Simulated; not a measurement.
# C₄H₁₂S₄Sn: single points with varied inputs, part 2 of 2

Gaussian basis; the settings change from run to run. The steps go on from the part before.

## (7) revPBE/def2-SVP

This run has atoms shaken by 0.15 Å, density fitting with def2-universal-jkfit, finite nuclei, D3(BJ) with three-body dispersion.

Input file in.yaml:

```yaml
crystal:
  periodic: [false, false, false]
  atoms:
    - {symbol: C, position_ang: [-1.484076, -2.487198, 1.787814]}
    - {symbol: S, position_ang: [0.250620, -1.496218, 1.525432]}
    - {symbol: Sn, position_ang: [0.134237, 0.087763, -0.122062]}
    - {symbol: S, position_ang: [-1.393856, 1.669953, 0.672664]}
    - {symbol: C, position_ang: [-0.781819, 2.261627, 2.159442]}
    - {symbol: S, position_ang: [-0.716027, -0.810272, -2.040489]}
    - {symbol: C, position_ang: [0.698869, -2.141562, -2.286859]}
    - {symbol: S, position_ang: [2.334971, 0.968926, -0.414727]}
    - {symbol: C, position_ang: [1.433115, 2.021052, -1.722058]}
    - {symbol: H, position_ang: [-1.438416, -3.168669, 2.617020]}
    - {symbol: H, position_ang: [-1.943604, -2.761103, 0.851510]}
    - {symbol: H, position_ang: [-2.303320, -1.459146, 2.178143]}
    - {symbol: H, position_ang: [0.151899, 2.499649, 2.043985]}
    - {symbol: H, position_ang: [-0.971256, 1.268656, 2.817304]}
    - {symbol: H, position_ang: [-1.497615, 2.985276, 2.418266]}
    - {symbol: H, position_ang: [0.798982, -2.695705, -1.089752]}
    - {symbol: H, position_ang: [1.460240, -1.994627, -2.183561]}
    - {symbol: H, position_ang: [0.761364, -2.729603, -3.316603]}
    - {symbol: H, position_ang: [1.275252, 1.775488, -2.401153]}
    - {symbol: H, position_ang: [0.911388, 3.045440, -1.423191]}
    - {symbol: H, position_ang: [2.767731, 3.029679, -1.724500]}
basis:
  gaussian: {orbitals: def2-SVP, fitting: {mean_field: def2-universal-jkfit}, nuclear_model: gaussian}
hamiltonian: {xc: {name: revPBE}, dispersion: d3bjatm}
```

The run is started by

```bash
dft run in.yaml --threads 4 --pin off --events-out ev --progress --plain --max-ram 46080MiB --backend cpu
```

The program printed:

```text
Functional definition: revPBE
  name "revPBE"
  cite "Zhang & Yang, Phys. Rev. Lett. 80, 890 (1998) doi:10.1103/PhysRevLett.80.890"
  cite "Perdew, Burke & Ernzerhof, Phys. Rev. Lett. 77, 3865 (1996) doi:10.1103/PhysRevLett.77.3865"
  parameter kappa = 1.245
  parameter beta = 0.06672455060314922
  exchange = pbe_x(kappa = kappa, mu = beta*pi^2/3)
  correlation = pbe_c(beta = beta)
1246 factors; integrals over basis functions are off by at most 4.3e-1 eV
mean field evaluation 1: about -53453.3902 eV, gradient 9.9e1 eV
mean field evaluation 2: about -53400.3256 eV, gradient 1.5e2 eV
mean field evaluation 4: about -53478.5845 eV, gradient 1.5e1 eV
mean field evaluation 8: about -53479.2326 eV, gradient 2.0e-1 eV
mean field evaluation 16: about -53479.2365 eV, gradient 2.8e-4 eV
mean field -53479.23645272 eV, -1965.3256901090 hartree, gradient 7.0e-5 eV, S^2 0.000000; 0 other end points of the search recorded, 0 dependent functions left out
reference -53479.23651620 eV, -1965.3256924418 hartree; 61, 61 occupied and 153, 153 virtual orbitals, 1246 factors
Total energy: -53481.08895907 eV, -1965.3937684616 hartree
```

Wall time 2.5 s (4 threads of AMD EPYC 7R13, shared host); peak memory 1.2 GiB.

## (8) B3LYP5/def2-mTZVP

Options: finite nuclei, the search for lower states set to off.

Input file in.yaml:

```yaml
crystal:
  periodic: [false, false, false]
  atoms:
    - {symbol: C, position_ang: [-1.441913, -2.225319, 1.787124]}
    - {symbol: S, position_ang: [0.263010, -1.590096, 1.768904]}
    - {symbol: Sn, position_ang: [-0.006632, -0.002427, 0.002343]}
    - {symbol: S, position_ang: [-1.691731, 1.604994, 0.541857]}
    - {symbol: C, position_ang: [-0.930502, 2.253409, 2.061961]}
    - {symbol: S, position_ang: [-0.718211, -1.070330, -2.014451]}
    - {symbol: C, position_ang: [0.696000, -2.199488, -2.203152]}
    - {symbol: S, position_ang: [2.120965, 1.048358, -0.286968]}
    - {symbol: C, position_ang: [1.653055, 2.174778, -1.637096]}
    - {symbol: H, position_ang: [-1.478206, -2.983165, 2.569674]}
    - {symbol: H, position_ang: [-1.701515, -2.684290, 0.833531]}
    - {symbol: H, position_ang: [-2.154300, -1.435019, 2.022404]}
    - {symbol: H, position_ang: [0.041623, 2.700577, 1.855953]}
    - {symbol: H, position_ang: [-0.825204, 1.472023, 2.814117]}
    - {symbol: H, position_ang: [-1.604785, 3.022673, 2.438265]}
    - {symbol: H, position_ang: [0.767937, -2.885200, -1.359351]}
    - {symbol: H, position_ang: [1.629323, -1.647406, -2.310646]}
    - {symbol: H, position_ang: [0.512510, -2.771006, -3.112950]}
    - {symbol: H, position_ang: [1.324973, 1.621007, -2.516353]}
    - {symbol: H, position_ang: [0.870010, 2.863838, -1.321726]}
    - {symbol: H, position_ang: [2.549191, 2.742790, -1.886743]}
basis:
  gaussian: {orbitals: def2-mTZVP, nuclear_model: gaussian}
hamiltonian: {xc: {name: B3LYP5}}
scf: {lower_state_search: off}
output: {forces: true}
```

The command is unchanged.

The program printed (excerpt; [...] marks lines left out):

```text
Functional definition: B3LYP5
  name "B3LYP5"
  cite "Stephens, Devlin, Chabalowski & Frisch, J. Phys. Chem. 98, 11623 (1994) doi:10.1021/j100096a001"
  cite "Becke, Phys. Rev. A 38, 3098 (1988) doi:10.1103/PhysRevA.38.3098"
  cite "Lee, Yang & Parr, Phys. Rev. B 37, 785 (1988) doi:10.1103/PhysRevB.37.785"
  cite "Vosko, Wilk & Nusair, Can. J. Phys. 58, 1200 (1980) doi:10.1139/p80-159"
[...]
2334 factors; integrals over basis functions are off by at most 1.1e-3 eV
[...]
mean field -53512.91995074 eV, -1966.5635358296 hartree, gradient 8.1e-6 eV, S^2 0.000000; 0 other end points of the search recorded, 0 dependent functions left out
[...]
reference -53512.92035469 eV, -1966.5635506747 hartree; 61, 61 occupied and 175, 175 virtual orbitals, 2334 factors
Total energy: -53512.92035469 eV, -1966.5635506747 hartree
[...]
Atom 13 at    -0.825204     1.472023     2.814117 Å, force     0.016961     0.092099     0.016375 eV/Å
Atom 14 at    -1.604785     3.022673     2.438265 Å, force     0.061037    -0.012144     0.039842 eV/Å
Atom 15 at     0.767937    -2.885200    -1.359351 Å, force     0.053107    -0.006778    -0.078064 eV/Å
Atom 16 at     1.629323    -1.647406    -2.310646 Å, force    -0.008233    -0.094750    -0.011298 eV/Å
Atom 17 at     0.512510    -2.771006    -3.112950 Å, force     0.062307    -0.015713     0.036375 eV/Å
Atom 18 at     1.324973     1.621007    -2.516353 Å, force     0.014034     0.094078     0.001270 eV/Å
Atom 19 at     0.870010     2.863838    -1.321726 Å, force     0.046565     0.006180    -0.083285 eV/Å
Atom 20 at     2.549191     2.742790    -1.886743 Å, force    -0.060453     0.015729    -0.039541 eV/Å
Dipole moment:     0.000310     0.001132    -0.000091 e Å
Checks for a lower state left out: stability, starts, cluster_reference, orbital_swaps, neighbouring_geometries, increment
```

Wall time 6 s (4 threads of AMD EPYC 7R13, shared host); peak memory 1.2 GiB.

Largest force 0.754 eV/Å, dipole 0.01 D.

## (9) B2GP-PLYP/def2-TZVPP

in.yaml: that of step 8 with these lines changed.

```diff
@@ -25,5 +25,4 @@
 basis:
-  gaussian: {orbitals: def2-mTZVP, nuclear_model: gaussian}
-hamiltonian: {xc: {name: B3LYP5}}
-scf: {lower_state_search: off}
+  gaussian: {orbitals: def2-TZVPP}
+hamiltonian: {xc: {name: B2GP-PLYP}}
 output: {forces: true}
```

The run is started by

```bash
dft run in.yaml --threads 4 --pin off --events-out ev --progress --plain --max-ram 46080MiB --backend cuda --devices 0, --max-vram 37GiB
```

The program printed (excerpt; [...] marks lines left out):

```text
Functional definition: B2GP-PLYP
  name "B2GP-PLYP"
  cite "Karton, Tarnopolsky, Lamère, Schatz & Martin, J. Phys. Chem. A 112, 12868 (2008) doi:10.1021/jp801805p"
  cite "Becke, Phys. Rev. A 38, 3098 (1988) doi:10.1103/PhysRevA.38.3098"
  cite "Lee, Yang & Parr, Phys. Rev. B 37, 785 (1988) doi:10.1103/PhysRevB.37.785"
[...]
3098 factors; integrals over basis functions are off by at most 1.0e-3 eV
[...]
mean field -53472.61818529 eV, -1965.0824732670 hartree, gradient 1.1e-6 eV, S^2 0.000000; 0 other end points of the search recorded, 0 dependent functions left out
28 core orbitals not correlated: weight in the atoms' cores, before any rotation towards them, 1.000 or more for the frozen orbitals, at most 0.000 for the correlated occupied ones
reference -53472.61837286 eV, -1965.0824801600 hartree; 33, 33 occupied and 449, 449 virtual orbitals, 3098 factors
[...]
Atom 11 at    -2.154300    -1.435019     2.022404 Å, force     0.102840    -0.127866    -0.037207 eV/Å
Atom 12 at     0.041623     2.700577     1.855953 Å, force    -0.148902    -0.066870     0.040802 eV/Å
Atom 13 at    -0.825204     1.472023     2.814117 Å, force    -0.012311     0.126238    -0.109862 eV/Å
Atom 14 at    -1.604785     3.022673     2.438265 Å, force     0.104835    -0.112091    -0.048699 eV/Å
Atom 15 at     0.767937    -2.885200    -1.359351 Å, force    -0.003418     0.101615    -0.133290 eV/Å
Atom 16 at     1.629323    -1.647406    -2.310646 Å, force    -0.139359    -0.093361     0.016094 eV/Å
Atom 17 at     0.512510    -2.771006    -3.112950 Å, force     0.034447     0.079886     0.135541 eV/Å
Atom 18 at     1.324973     1.621007    -2.516353 Å, force     0.048971     0.093160     0.130657 eV/Å
Atom 19 at     0.870010     2.863838    -1.321726 Å, force     0.120749    -0.102243    -0.057148 eV/Å
Atom 20 at     2.549191     2.742790    -1.886743 Å, force    -0.136571    -0.079418     0.030456 eV/Å
Dipole moment:     0.000309     0.001120    -0.000094 e Å
```

Wall time 7 s (1 × H100 (card shared with other runs) with 4 threads of AMD EPYC 7R13, shared host); peak host memory 3.9 GiB.

Largest force 0.314 eV/Å, dipole 0.01 D.

## (10) All runs side by side

| level | charge | multiplicity | geometry | functions | energy (eV) | time |
| --- | --- | --- | --- | --- | --- | --- |
| r2SCAN50/def2-mTZVPP | 0 | 3 | shaken | 280 | -53460.248 | 4.8 s |
| BHLYP/def2-mTZVPP | 0 | 3 | relaxed | 280 | -53512.548 | 4.3 s |
| wB97X-V/STO-3G | 0 | 1 | relaxed | 95 | -209469.875 | 7.5 s |
| r2SCAN0/def2-TZVP | 0 | 1 | shaken | 394 | -53517.914 | 2.6 s |
| r2SCAN/def2-TZVPD | 1 | 2 | relaxed | 496 | -53511.929 | 19 s |
| revPBE/def2-SVP | 0 | 1 | shaken | 214 | -53481.089 | 2.5 s |
| B3LYP5/def2-mTZVP | 0 | 1 | relaxed | 236 | -53512.920 | 6 s |
| B2GP-PLYP/def2-TZVPP | 0 | 1 | relaxed | 510 | -53492.306 | 7 s |

## (11) Summary of results

What follows sums up all 2 parts.

| quantity | value |
| --- | --- |
| runs | 8 |
| quickest | revPBE/def2-SVP, 2.5 s |
| slowest | r2SCAN/def2-TZVPD, 19 s |
| spread of total energies, same state and geometry | 155977.6 eV |
| dipole, same state and geometry | 0.00 to 0.01 D |

r2SCAN/def2-TZVPD took 7 times as long as revPBE/def2-SVP. The jobs differ in tasks and options as well as level. The totals spread over 155978 eV; they can't be compared across methods or bases. At the PBE0-D4/def2-TZVP geometry and in the same state, runs without warnings or point charges leave forces up to 1.00 eV/Å (wB97X-V/STO-3G), against 3.6 eV/Å where the atoms were moved.
